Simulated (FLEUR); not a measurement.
Here is a FLEUR MaX-R8.1 (patched build s14) calculation.

Contents of inp.xml:

```xml
<?xml version="1.0" encoding="UTF-8" standalone="no"?>
<fleurInput fleurInputVersion="0.39">
   <comment>
      SbPb                                                                                                
   </comment>
   <calculationSetup>
      <cutoffs Kmax="4.0" Gmax="20.0" GmaxXC="20.0" numbands="0"/>
      <scfLoop itmax="60" minDistance="0.00001" maxIterBroyd="15" imix="Anderson" alpha="0.05" precondParam="0.0" spinf="2.0"/>
      <coreElectrons ctail="T" frcor="F" kcrel="0" coretail_lmax="0"/>
      <xcFunctional name="pbe" relativisticCorrections="F"/>
      <magnetism jspins="2"/>
      <soc l_soc="F" theta="0.0" phi="0.0" spav="F"/>
      <expertModes spex="0" secvar="F"/>
      <geometryOptimization l_f="F" forcealpha="1.0" forcemix="BFGS" epsdisp="0.00001" epsforce="0.00001"/>
      <ldaU l_linMix="F" mixParam="0.05" spinf="1.0"/>
   </calculationSetup>
   <cell>
      <bzIntegration valenceElectrons="41.0" mode="hist" fermiSmearingEnergy="0.00183747">
         <kPointListSelection listName="default-1"/>
         <!-- k-points included here -->
         <xi:include xmlns:xi="http://www.w3.org/2001/XInclude" href="kpts.xml"> </xi:include>
      </bzIntegration>
      <!-- symmetry operations included here -->
      <xi:include xmlns:xi="http://www.w3.org/2001/XInclude" href="sym.xml"> </xi:include>
      <bulkLattice scale="1.0">
         <bravaisMatrix>
            <row-1>    3.9886071366707276    -5.0827925778843701    -0.0317322810842832</row-1>
            <row-2>    3.8949447510310535     5.0102535508654746    -0.1044205964670222</row-2>
            <row-3>   -0.1788474598843932    -0.0739487627078472    10.2980417290203281</row-3>
         </bravaisMatrix>
      </bulkLattice>
   </cell>
   <atomSpecies>
      <species name="Lead (Pb) .500" element="Pb" atomicNumber="82">
         <mtSphere radius="2.66" gridPoints="879" logIncrement="0.015"/>
         <atomicCutoffs lmax="7" lnonsphr="5"/>
         <electronConfig flipSpins="F">
            <coreConfig>(1s1/2) (2s1/2) (2p1/2) (2p3/2) (3s1/2) (3p1/2) (3p3/2) (4s1/2) (3d3/2) (3d5/2) (4p1/2) (4p3/2) (4d3/2) (4d5/2) (4f5/2) (4f7/2) (5s1/2)</coreConfig>
            <valenceConfig>(5p1/2) (5p3/2) (6s1/2) (5d3/2) (5d5/2) (6p1/2) (6p3/2)</valenceConfig>
            <stateOccupation state="(6p1/2)" spinUp="0.3333333333333" spinDown="0.3333333333333"/>
            <stateOccupation state="(6p3/2)" spinUp="0.9166666666667" spinDown="0.4166666666667"/>
         </electronConfig>
         <energyParameters s="6" p="6" d="5" f="5"/>
         <lo type="SCLO" l="1" n="5" eDeriv="0"/>
         <lo type="SCLO" l="1" n="5" eDeriv="1"/>
         <lo type="SCLO" l="0" n="6" eDeriv="2"/>
         <lo type="SCLO" l="2" n="5" eDeriv="2"/>
         <lo type="SCLO" l="3" n="5" eDeriv="2"/>
      </species>
      <species name="Antimony (Sb)" element="Sb" atomicNumber="51">
         <mtSphere radius="2.66" gridPoints="879" logIncrement="0.015"/>
         <atomicCutoffs lmax="7" lnonsphr="5"/>
         <electronConfig flipSpins="F">
            <coreConfig>(1s1/2) (2s1/2) (2p1/2) (2p3/2) (3s1/2) (3p1/2) (3p3/2) (4s1/2) (3d3/2) (3d5/2)</coreConfig>
            <valenceConfig>(4p1/2) (4p3/2) (5s1/2) (4d3/2) (4d5/2) (5p1/2) (5p3/2)</valenceConfig>
            <stateOccupation state="(5p1/2)" spinUp="0.500000" spinDown="0.500000"/>
            <stateOccupation state="(5p3/2)" spinUp="1.000000" spinDown="1.000000"/>
         </electronConfig>
         <energyParameters s="5" p="5" d="5" f="4"/>
         <lo type="SCLO" l="1" n="4" eDeriv="0"/>
         <lo type="SCLO" l="1" n="4" eDeriv="1"/>
         <lo type="SCLO" l="2" n="4" eDeriv="0"/>
         <lo type="SCLO" l="2" n="4" eDeriv="1"/>
         <lo type="SCLO" l="0" n="5" eDeriv="2"/>
         <lo type="SCLO" l="3" n="4" eDeriv="2"/>
      </species>
   </atomSpecies>
   <atomGroups>
      <atomGroup species="Lead (Pb) .500">
         <relPos label="                   1">.0000000000 .0000000000 .0000000000</relPos>
         <force calculate="T" relaxXYZ="TTT"/>
      </atomGroup>
      <atomGroup species="Antimony (Sb)">
         <relPos label="                   2">1.000/2.000 1.000/2.000 1.000/2.000</relPos>
         <force calculate="T" relaxXYZ="TTT"/>
      </atomGroup>
   </atomGroups>
   <output dos="F" band="F" slice="F">
      <checks vchk="F" cdinf="F"/>
      <bandDOS minEnergy="-.5*Htr" maxEnergy="0.5*Htr" sigma="0.015" storeEVData="T"/>
      <vacuumDOS vacdos="F" integ="F" star="F" nstars="0" locx1="0.0" locy1="0.0" locx2="0.0" locy2="0.0" nstm="0" tworkf="0.0"/>
      <unfoldingBand unfoldBand="F" supercellX="1" supercellY="1" supercellZ="1"/>
      <plotting iplot="0" polar="F">
         <plot TwoD="T" vec1="  1.0  0.0  0.0" vec2="  0.0  1.0  0.0" vec3="  0.0  0.0  1.0" zero="  0.0  0.0  0.0" file="plot"/>
      </plotting>
      <chargeDensitySlicing numkpt="0" minEigenval="0.0" maxEigenval="0.0" nnne="0" pallst="F"/>
      <specialOutput eonly="F"/>
      <magneticCircularDichroism mcd="F" energyLo="-10.0" energyUp="0.0"/>
   </output>
  <!-- We include the file relax.xml here to enable relaxations (see documentation) -->
  <xi:include xmlns:xi="http://www.w3.org/2001/XInclude" href="relax.xml"> <xi:fallback/> </xi:include>
</fleurInput>
```

File crystal.txt:

```
SbPb
&input cartesian=F /
2.1106800000  -2.6896980000  -0.0167920000
2.0611160000  2.6513120000  -0.0552570000
-0.0946420000  -0.0391320000  5.4494890000
1.8897261246
1.0 1.0 1.0

2
82 0.0000000000  0.0000000000  0.0000000000 : 0.500
51 0.5000000000  0.5000000000  0.5000000000

&kpt div1=5 div2=5 div3=3 gamma=T /
```

Potentials or basis: all-electron, FLAPW.

Launch:

```sh
$ inpgen -f crystal.txt -profile fast
$ # inp.xml edited to the form shown
$ fleur
```

(1) What does it give for the net moment?

(2) What does it give for the band gap on the k mesh?

Answers

(1) 0.00 μB per cell.

(2) none (metal or under the smearing width).

Caveat: the k mesh is coarse (spacing up to 0.39 Å⁻¹), so the values aren't converged.

Time and hardware: the PBE single point behind this (2 atoms in its input) took 2.1 min of wall time on one thread of AMD EPYC 9B14 (Zen 4). Command: `inpgen -f crystal.txt -profile fast; fleur`. The host was shared, so the time is rough.
